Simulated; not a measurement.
# C₂H₇NSi: single points with varied inputs

Aim: run C₂H₇NSi under a spread of inputs, and see what each costs and gives.

Program: an electronic-structure code, Gaussian basis. Level of theory: the settings change from run to run. These are calculated values, not measurements.

### Step 1. The molecule

The geometry comes from an earlier relaxation with PBE0-D4 in a triple-zeta def2 set; it is a stationary point, not always the lowest conformer.

SMILES `CN1C[SiH2]1`, 11 atoms, charge 0, spin multiplicity 1.

Atoms are counted from 1 here; the program's logs count them from 0.

Bond lengths: C1–N2 1.436 Å, C1–H5 1.095 Å, C1–H6 1.092 Å, C1–H7 1.101 Å, N2–C3 1.476 Å, N2–Si4 1.708 Å, C3–Si4 1.835 Å, C3–H8 1.095 Å, C3–H9 1.089 Å, Si4–H10 1.484 Å, Si4–H11 1.479 Å. Angles: N2–C1–H5 110.4°, N2–C1–H6 109.7°, N2–C1–H7 113.1°, H5–C1–H6 107.8°, H5–C1–H7 107.6°, H6–C1–H7 108.1°, C1–N2–C3 120.7°, C1–N2–Si4 135.7°, C3–N2–Si4 69.9°, N2–C3–Si4 61.0°, N2–C3–H8 115.8°, N2–C3–H9 115.8°, Si4–C3–H8 116.2°, Si4–C3–H9 124.9°, H8–C3–H9 113.0°, N2–Si4–C3 49.1°, N2–Si4–H10 120.3°, N2–Si4–H11 117.6° and more.

### Step 2. PBE0/cc-pVTZ-DK

This run has atoms shaken by 0.03 Å, a grid of angular degree 11, D3(BJ) dispersion, relativity set to none.

Input file in.yaml:

```yaml
crystal:
  periodic: [false, false, false]
  atoms:
    - {symbol: C, position_ang: [-0.251727, 1.232106, -0.821093]}
    - {symbol: N, position_ang: [-0.366454, -0.150295, -0.400736]}
    - {symbol: C, position_ang: [-0.550517, -0.378278, 1.057396]}
    - {symbol: Si, position_ang: [0.795264, -1.347248, 0.119374]}
    - {symbol: H, position_ang: [-1.281604, 1.716836, -0.737640]}
    - {symbol: H, position_ang: [0.083908, 1.248093, -1.909127]}
    - {symbol: H, position_ang: [0.408538, 1.839129, -0.271842]}
    - {symbol: H, position_ang: [-0.135189, 0.343483, 1.764536]}
    - {symbol: H, position_ang: [-1.459465, -0.890717, 1.332326]}
    - {symbol: H, position_ang: [2.218468, -0.957235, 0.386874]}
    - {symbol: H, position_ang: [0.653664, -2.678347, -0.501112]}
basis:
  gaussian: {orbitals: cc-pVTZ-DK, final_grid: {core_spheres: 5, valence_spheres: 4, degree: 11}}
hamiltonian: {xc: {name: PBE0}, dispersion: d3bj, pseudopotentials: {relativity: none}}
output: {forces: true}
```

Command:

```console
$ dft run in.yaml --threads 2 --pin off --events-out ev --progress --plain --max-ram 4352MiB
```

Standard output:

```text
Functional definition: PBE0
  name "PBE0"
  cite "Adamo & Barone, J. Chem. Phys. 110, 6158 (1999) doi:10.1063/1.478522"
  cite "Perdew, Burke & Ernzerhof, Phys. Rev. Lett. 77, 3865 (1996) doi:10.1103/PhysRevLett.77.3865"
  parent pbe
  parameter a = 0.25
  parameter kappa = 0.804
  parameter beta = 0.06672455060314922
  exchange = (1 - a)*pbe_x(kappa = kappa, mu = beta*pi^2/3) + a*exact_x
  correlation = pbe_c(beta = beta)
1231 factors; their error is unknown
mean field evaluation 1: about -11535.7514 eV, gradient 6.1e1 eV
mean field evaluation 2: about -11514.8933 eV, gradient 1.1e2 eV
mean field evaluation 4: about -11544.3490 eV, gradient 7.2e0 eV
mean field evaluation 8: about -11544.4379 eV, gradient 1.3e0 eV
mean field evaluation 16: about -11544.4593 eV, gradient 1.9e-4 eV
mean field -11544.45930249 eV, -424.2510542509 hartree, gradient 5.0e-5 eV, S^2 0.000000; 0 other end points of the search recorded, 0 dependent functions left out
the calculation of the forces begins
reference -11544.45932019 eV, -424.2510549015 hartree; 20, 20 occupied and 202, 202 virtual orbitals, 1231 factors
WARN: the results are in doubt because the basis set is contracted for relativity, which is off
Total energy: -11544.64274659 eV, -424.2577956971 hartree
Atom 0 at    -0.251727     1.232106    -0.821093 Å, force    -1.941364    -0.663512    -2.381768 eV/Å
Atom 1 at    -0.366454    -0.150295    -0.400736 Å, force     0.299194     0.482061     0.847132 eV/Å
Atom 2 at    -0.550517    -0.378278     1.057396 Å, force     1.177387    -1.186693    -0.896292 eV/Å
Atom 3 at     0.795264    -1.347248     0.119374 Å, force    -0.572392     0.895507     0.278738 eV/Å
Atom 4 at    -1.281604     1.716836    -0.737640 Å, force     1.163486    -0.539249    -0.306680 eV/Å
Atom 5 at     0.083908     1.248093    -1.909127 Å, force    -0.512180     0.095771     1.322802 eV/Å
Atom 6 at     0.408538     1.839129    -0.271842 Å, force     1.161302     0.708422     1.097759 eV/Å
Atom 7 at    -0.135189     0.343483     1.764536 Å, force    -0.205467     0.153767    -0.140253 eV/Å
Atom 8 at    -1.459465    -0.890717     1.332326 Å, force    -0.316785     0.198588     0.201880 eV/Å
Atom 9 at     2.218468    -0.957235     0.386874 Å, force    -0.238974    -0.049793    -0.051818 eV/Å
Atom 10 at     0.653664    -2.678347    -0.501112 Å, force    -0.014208    -0.094867     0.028501 eV/Å
Dipole moment:     0.152022     0.048288     0.076579 e Å
In doubt: the basis set is contracted for relativity, which is off
```

Run time: 3.2 s. Hardware: 2 threads of Intel Xeon at 2.80GHz, shared host; peak memory 0.55 GiB.

Largest force 3.144 eV/Å, dipole 0.85 D. The log holds a warning on this run.

### Step 3. B2PLYP/cc-pVTZ

Set apart from the defaults: unrestricted orbitals, high accuracy.

Input file in.yaml:

```yaml
crystal:
  periodic: [false, false, false]
  atoms:
    - {symbol: C, position_ang: [-0.277494, 1.219663, -0.840191]}
    - {symbol: N, position_ang: [-0.345906, -0.138011, -0.378352]}
    - {symbol: C, position_ang: [-0.513173, -0.437088, 1.057811]}
    - {symbol: Si, position_ang: [0.784475, -1.322363, 0.109847]}
    - {symbol: H, position_ang: [-1.268952, 1.684081, -0.807520]}
    - {symbol: H, position_ang: [0.066945, 1.239144, -1.876566]}
    - {symbol: H, position_ang: [0.403742, 1.844812, -0.242468]}
    - {symbol: H, position_ang: [-0.163034, 0.335303, 1.750177]}
    - {symbol: H, position_ang: [-1.473692, -0.861358, 1.344821]}
    - {symbol: H, position_ang: [2.194656, -0.946635, 0.378610]}
    - {symbol: H, position_ang: [0.657634, -2.674746, -0.475567]}
basis:
  gaussian: {orbitals: cc-pVTZ}
magnetization: {spin_polarized: true, initial_magnetization: 0}
hamiltonian: {xc: {name: B2PLYP}}
accuracy: high
```

The command is unchanged.

Standard output:

```text
Functional definition: B2PLYP
  name "B2PLYP"
  cite "Grimme, J. Chem. Phys. 124, 034108 (2006) doi:10.1063/1.2148954"
  cite "Becke, Phys. Rev. A 38, 3098 (1988) doi:10.1103/PhysRevA.38.3098"
  cite "Lee, Yang & Parr, Phys. Rev. B 37, 785 (1988) doi:10.1103/PhysRevB.37.785"
  parameter a = 0.53
  parameter c = 0.27
  exchange = (1 - a)*b88_x + a*exact_x
  correlation = (1 - c)*lyp_c + c*(mp2_os + mp2_ss)
4001 factors; integrals over basis functions are off by at most 5.1e-9 eV
mean field evaluation 1: about -11537.4241 eV, gradient 3.6e1 eV
mean field evaluation 2: about -11537.5934 eV, gradient 3.6e1 eV
mean field evaluation 4: about -11543.3075 eV, gradient 5.1e0 eV
mean field evaluation 8: about -11543.4152 eV, gradient 3.7e-1 eV
mean field evaluation 16: about -11543.4159 eV, gradient 1.1e-4 eV
mean field -11543.41590351 eV, -424.2127100455 hartree, gradient 5.5e-8 eV, S^2 0.000000; 0 other end points of the search recorded, 0 dependent functions left out
8 core orbitals not correlated: weight in the atoms' cores, before any rotation towards them, 1.000 or more for the frozen orbitals, at most 0.000 for the correlated occupied ones
reference -11543.41593263 eV, -424.2127111157 hartree; 12, 12 occupied and 202, 202 virtual orbitals, 4001 factors
second order -22.47793424 eV of doubles, -0.00000000 eV of singles
Total energy: -11549.48497487 eV, -424.4357443044 hartree
```

Run time: 26 s. Hardware: 2 threads of Intel Xeon at 2.80GHz, shared host; peak memory 1.6 GiB.

⟨S²⟩ 0.000.

### Step 4. B3LYP5/pcseg-2

This run has atoms shaken by 0.15 Å.

Input file in.yaml:

```yaml
crystal:
  periodic: [false, false, false]
  atoms:
    - {symbol: C, position_ang: [-0.224885, 1.175738, -0.760269]}
    - {symbol: N, position_ang: [-0.221594, -0.146023, -0.467197]}
    - {symbol: C, position_ang: [-0.330772, -0.745442, 1.079088]}
    - {symbol: Si, position_ang: [0.761140, -1.155032, 0.199102]}
    - {symbol: H, position_ang: [-1.319375, 1.655623, -1.042449]}
    - {symbol: H, position_ang: [-0.020397, 1.274281, -1.916401]}
    - {symbol: H, position_ang: [0.309921, 1.984492, -0.259705]}
    - {symbol: H, position_ang: [-0.256731, 0.325375, 1.560569]}
    - {symbol: H, position_ang: [-1.414005, -0.876512, 1.488412]}
    - {symbol: H, position_ang: [2.154163, -1.226920, 0.433454]}
    - {symbol: H, position_ang: [0.701818, -2.315270, -0.313342]}
basis:
  gaussian: {orbitals: pcseg-2}
hamiltonian: {xc: {name: B3LYP5}}
output: {forces: true}
```

Launched as before.

Standard output:

```text
Functional definition: B3LYP5
  name "B3LYP5"
  cite "Stephens, Devlin, Chabalowski & Frisch, J. Phys. Chem. 98, 11623 (1994) doi:10.1021/j100096a001"
  cite "Becke, Phys. Rev. A 38, 3098 (1988) doi:10.1103/PhysRevA.38.3098"
  cite "Lee, Yang & Parr, Phys. Rev. B 37, 785 (1988) doi:10.1103/PhysRevB.37.785"
  cite "Vosko, Wilk & Nusair, Can. J. Phys. 58, 1200 (1980) doi:10.1139/p80-159"
  parameter a0 = 0.2
  parameter ax = 0.72
  parameter ac = 0.81
  exchange = (1 - a0 - ax)*slater_x + ax*b88_x + a0*exact_x
  correlation = (1 - ac)*vwn5_c + ac*lyp_c
1119 factors; their error is unknown
mean field evaluation 1: about -11534.6190 eV, gradient 7.5e1 eV
mean field evaluation 2: about -11507.3959 eV, gradient 1.3e2 eV
mean field evaluation 4: about -11547.1539 eV, gradient 1.4e1 eV
mean field evaluation 8: about -11547.5449 eV, gradient 1.1e-1 eV
mean field evaluation 16: about -11547.5396 eV, gradient 1.1e-4 eV
mean field -11547.53957144 eV, -424.3642520470 hartree, gradient 3.7e-5 eV, S^2 0.000000; 0 other end points of the search recorded, 0 dependent functions left out
the calculation of the forces begins
reference -11547.53987655 eV, -424.3642632596 hartree; 20, 20 occupied and 202, 202 virtual orbitals, 1119 factors
Total energy: -11547.53987655 eV, -424.3642632596 hartree
Atom 0 at    -0.224885     1.175738    -0.760269 Å, force    -3.522620     3.974473    -4.972139 eV/Å
Atom 1 at    -0.221594    -0.146023    -0.467197 Å, force    -2.410624     0.527874    -0.960705 eV/Å
Atom 2 at    -0.330772    -0.745442     1.079088 Å, force   -16.022657    10.209227    11.944053 eV/Å
Atom 3 at     0.761140    -1.155032     0.199102 Å, force    15.308810    -5.144379    -6.858188 eV/Å
Atom 4 at    -1.319375     1.655623    -1.042449 Å, force     1.718569    -1.086352     1.687936 eV/Å
Atom 5 at    -0.020397     1.274281    -1.916401 Å, force     0.783339    -0.327886     1.908281 eV/Å
Atom 6 at     0.309921     1.984492    -0.259705 Å, force     0.379052    -0.456757     0.562620 eV/Å
Atom 7 at    -0.256731     0.325375     1.560569 Å, force     0.771645    -2.034767     0.057408 eV/Å
Atom 8 at    -1.414005    -0.876512     1.488412 Å, force     1.959742    -0.924264    -1.255401 eV/Å
Atom 9 at     2.154163    -1.226920     0.433454 Å, force     1.701109     1.072098     0.614948 eV/Å
Atom 10 at     0.701818    -2.315270    -0.313342 Å, force    -0.666364    -5.809267    -2.728814 eV/Å
Dipole moment:    -0.013174     0.246145     0.180424 e Å
```

Wall time 4.4 s (2 threads of Intel Xeon at 2.80GHz, shared host); peak memory 0.52 GiB.

Largest force 22.441 eV/Å, dipole 1.47 D.

### Step 5. PBE-QIDH/def2-TZVPP

This run has a point charge of 1.00 e beside it, the search for lower states set to full.

Input file in.yaml:

```yaml
crystal:
  periodic: [false, false, false]
  atoms:
    - {symbol: C, position_ang: [-0.277494, 1.219663, -0.840191]}
    - {symbol: N, position_ang: [-0.345906, -0.138011, -0.378352]}
    - {symbol: C, position_ang: [-0.513173, -0.437088, 1.057811]}
    - {symbol: Si, position_ang: [0.784475, -1.322363, 0.109847]}
    - {symbol: H, position_ang: [-1.268952, 1.684081, -0.807520]}
    - {symbol: H, position_ang: [0.066945, 1.239144, -1.876566]}
    - {symbol: H, position_ang: [0.403742, 1.844812, -0.242468]}
    - {symbol: H, position_ang: [-0.163034, 0.335303, 1.750177]}
    - {symbol: H, position_ang: [-1.473692, -0.861358, 1.344821]}
    - {symbol: H, position_ang: [2.194656, -0.946635, 0.378610]}
    - {symbol: H, position_ang: [0.657634, -2.674746, -0.475567]}
basis:
  gaussian: {orbitals: def2-TZVPP, point_charges: [{charge: 1.00, position_ang: [5.993, -0.721, -0.394]}]}
hamiltonian: {xc: {name: PBE-QIDH}}
scf: {lower_state_search: full}
```

Same command.

Standard output:

```text
Functional definition: PBE-QIDH
  name "PBE-QIDH"
  cite "Brémond, Sancho-García, Pérez-Jiménez & Adamo, J. Chem. Phys. 141, 031101 (2014) doi:10.1063/1.4890314"
  cite "Perdew, Burke & Ernzerhof, Phys. Rev. Lett. 77, 3865 (1996) doi:10.1103/PhysRevLett.77.3865"
  parameter a = 3^(-1/3)
  parameter c = 1/3
  exchange = (1 - a)*pbe_x + a*exact_x
  correlation = (1 - c)*pbe_c + c*(mp2_os + mp2_ss)
1350 factors; integrals over basis functions are off by at most 1.1e-3 eV
mean field evaluation 1: about -11533.9345 eV, gradient 4.4e1 eV
mean field evaluation 2: about -11534.1352 eV, gradient 4.4e1 eV
mean field evaluation 4: about -11538.5921 eV, gradient 5.3e0 eV
mean field evaluation 8: about -11538.6575 eV, gradient 3.6e-1 eV
mean field evaluation 16: about -11538.6578 eV, gradient 1.6e-4 eV
mean field -11538.65779269 eV, -424.0378526983 hartree, gradient 5.7e-6 eV, S^2 0.000000; 0 other end points of the search recorded, 0 dependent functions left out
8 core orbitals not correlated: weight in the atoms' cores, before any rotation towards them, 1.000 or more for the frozen orbitals, at most 0.000 for the correlated occupied ones
reference -11538.65780586 eV, -424.0378531821 hartree; 12, 12 occupied and 213, 213 virtual orbitals, 1350 factors
second order -20.85835726 eV of doubles, -0.00000000 eV of singles
Total energy: -11545.61059161 eV, -424.2933633458 hartree
```

It took 6 s on 2 threads of Intel Xeon at 2.80GHz, shared host; peak memory 0.57 GiB.

### Step 6. HF/def2-TZVPD

Edit in.yaml of step 5 so:

```diff
@@ -15,4 +15,3 @@
 basis:
-  gaussian: {orbitals: def2-TZVPP, point_charges: [{charge: 1.00, position_ang: [5.993, -0.721, -0.394]}]}
-hamiltonian: {xc: {name: PBE-QIDH}}
-scf: {lower_state_search: full}
+  gaussian: {orbitals: def2-TZVPD}
+hamiltonian: {xc: {name: HF}}
```

Same command.

Standard output:

```text
Functional definition: HF
  name "HF"
  cite "Fock, Z. Phys. 61, 126 (1930) doi:10.1007/BF01340294"
  parent pbe
  exchange = exact_x
  correlation = 0
1392 factors; their error is unknown
mean field evaluation 1: about -11512.1059 eV, gradient 3.7e1 eV
mean field evaluation 2: about -11514.6541 eV, gradient 2.2e1 eV
mean field evaluation 4: about -11515.8066 eV, gradient 1.1e0 eV
mean field evaluation 8: about -11515.8794 eV, gradient 4.8e-1 eV
mean field -11515.87977343 eV, -423.2007759300 hartree, gradient 2.6e-5 eV, S^2 0.000000; 0 other end points of the search recorded, 0 dependent functions left out
reference -11515.87977343 eV, -423.2007759300 hartree; 20, 20 occupied and 197, 197 virtual orbitals, 1392 factors
Total energy: -11515.87977343 eV, -423.2007759300 hartree
```

Wall time 1.2 s (2 threads of Intel Xeon at 2.80GHz, shared host); peak memory 0.37 GiB.

### Step 7. SPW92/cc-pVTZ

This run has the search for lower states set to off.

Edit in.yaml of step 6 so:

```diff
@@ -15,3 +15,5 @@
 basis:
-  gaussian: {orbitals: def2-TZVPD}
-hamiltonian: {xc: {name: HF}}
+  gaussian: {orbitals: cc-pVTZ}
+hamiltonian: {xc: {name: SPW92}}
+scf: {lower_state_search: off}
+output: {forces: true}
```

Launched as before.

Standard output:

```text
Functional definition: SPW92
  name "SPW92"
  cite "Dirac, Proc. Camb. Phil. Soc. 26, 376 (1930) doi:10.1017/S0305004100016108"
  cite "Slater, Phys. Rev. 81, 385 (1951) doi:10.1103/PhysRev.81.385"
  cite "Perdew & Wang, Phys. Rev. B 45, 13244 (1992) doi:10.1103/PhysRevB.45.13244"
  exchange = slater_x
  correlation = pw_c
these checks for a lower state are left out or cut short: stability, starts, cluster_reference, orbital_swaps, neighbouring_geometries, increment
1198 factors; their error is unknown
mean field evaluation 1: about -11476.0669 eV, gradient 8.1e1 eV
mean field evaluation 2: about -11357.7050 eV, gradient 2.0e2 eV
mean field evaluation 4: about -11490.6753 eV, gradient 2.3e1 eV
mean field evaluation 8: about -11491.6256 eV, gradient 2.3e-1 eV
mean field evaluation 16: about -11491.5876 eV, gradient 6.3e-5 eV
mean field -11491.58763277 eV, -422.3080562265 hartree, gradient 3.7e-6 eV, S^2 0.000000; 0 other end points of the search recorded, 0 dependent functions left out
the calculation of the forces begins
reference -11491.58767256 eV, -422.3080576887 hartree; 20, 20 occupied and 202, 202 virtual orbitals, 1198 factors
Total energy: -11491.58767256 eV, -422.3080576887 hartree
Atom 0 at    -0.277494     1.219663    -0.840191 Å, force    -0.000327    -0.573122     0.198430 eV/Å
Atom 1 at    -0.345906    -0.138011    -0.378352 Å, force    -0.215442     0.292367     0.147405 eV/Å
Atom 2 at    -0.513173    -0.437088     1.057811 Å, force     0.054377     0.121907    -0.533281 eV/Å
Atom 3 at     0.784475    -1.322363     0.109847 Å, force     0.094288    -0.111683    -0.004505 eV/Å
Atom 4 at    -1.268952     1.684081    -0.807520 Å, force    -0.267967     0.122774     0.007385 eV/Å
Atom 5 at     0.066945     1.239144    -1.876566 Å, force     0.090274     0.012370    -0.278183 eV/Å
Atom 6 at     0.403742     1.844812    -0.242468 Å, force     0.197596     0.179099     0.187393 eV/Å
Atom 7 at    -0.163034     0.335303     1.750177 Å, force     0.145701     0.239533     0.197934 eV/Å
Atom 8 at    -1.473692    -0.861358     1.344821 Å, force    -0.247853    -0.174264     0.088454 eV/Å
Atom 9 at     2.194656    -0.946635     0.378610 Å, force     0.196992     0.089860     0.081844 eV/Å
Atom 10 at     0.657634    -2.674746    -0.475567 Å, force    -0.047639    -0.198840    -0.092875 eV/Å
Dipole moment:     0.102612     0.080416     0.030644 e Å
Checks for a lower state left out: stability, starts, cluster_reference, orbital_swaps, neighbouring_geometries, increment
```

Run time: 1.6 s. Hardware: 2 threads of Intel Xeon at 2.80GHz, shared host; peak memory 0.26 GiB.

Largest force 0.607 eV/Å, dipole 0.64 D.

### Step 8. r2SCAN0/def2-mTZVP

Options: D3(BJ) with three-body dispersion, relativity set to scalar, the search for lower states set to off.

Edit in.yaml of step 7 so:

```diff
@@ -15,5 +15,4 @@
 basis:
-  gaussian: {orbitals: cc-pVTZ}
-hamiltonian: {xc: {name: SPW92}}
+  gaussian: {orbitals: def2-mTZVP}
+hamiltonian: {xc: {name: r2SCAN0}, dispersion: d3bjatm, pseudopotentials: {relativity: scalar}}
 scf: {lower_state_search: off}
-output: {forces: true}
```

The command is unchanged.

Standard output:

```text
Functional definition: r2SCAN0
  name "r2SCAN0"
  cite "Bursch, Neugebauer, Ehlert & Grimme, J. Chem. Phys. 156, 134105 (2022) doi:10.1063/5.0086040"
  cite "Furness, Kaplan, Ning, Perdew & Sun, J. Phys. Chem. Lett. 11, 8208 (2020) doi:10.1021/acs.jpclett.0c02405"
  cite "Furness, Kaplan, Ning, Perdew & Sun, J. Phys. Chem. Lett. 11, 9248 (2020) doi:10.1021/acs.jpclett.0c03077"
  parent r2scan
  parameter a = 0.25
  parameter k0 = 0.174
  parameter k1 = 0.065
  parameter a1 = 4.9479
  exchange = (1 - a)*r2scan_x(k0 = k0, k1 = k1, a1 = a1) + a*exact_x
  correlation = r2scan_c
these checks for a lower state are left out or cut short: stability, starts, cluster_reference, orbital_swaps, neighbouring_geometries, increment
1037 factors; their error is unknown
mean field evaluation 1: about -11559.7067 eV, gradient 6.1e1 eV
mean field evaluation 2: about -11545.3804 eV, gradient 9.5e1 eV
mean field evaluation 4: about -11568.1698 eV, gradient 5.4e0 eV
mean field evaluation 8: about -11568.2666 eV, gradient 4.0e-1 eV
mean field evaluation 16: about -11568.2669 eV, gradient 4.0e-6 eV
mean field -11568.26688212 eV, -425.1259666652 hartree, gradient 4.0e-6 eV, S^2 0.000000; 0 other end points of the search recorded, 0 dependent functions left out
reference -11568.26689253 eV, -425.1259670475 hartree; 20, 20 occupied and 80, 80 virtual orbitals, 1037 factors
Total energy: -11568.33413957 eV, -425.1284383307 hartree
Relativity: scalar
Checks for a lower state left out: stability, starts, cluster_reference, orbital_swaps, neighbouring_geometries, increment
```

Run time: 1.4 s. Hardware: 2 threads of Intel Xeon at 2.80GHz, shared host.

(Continued in part 2 of 2.)
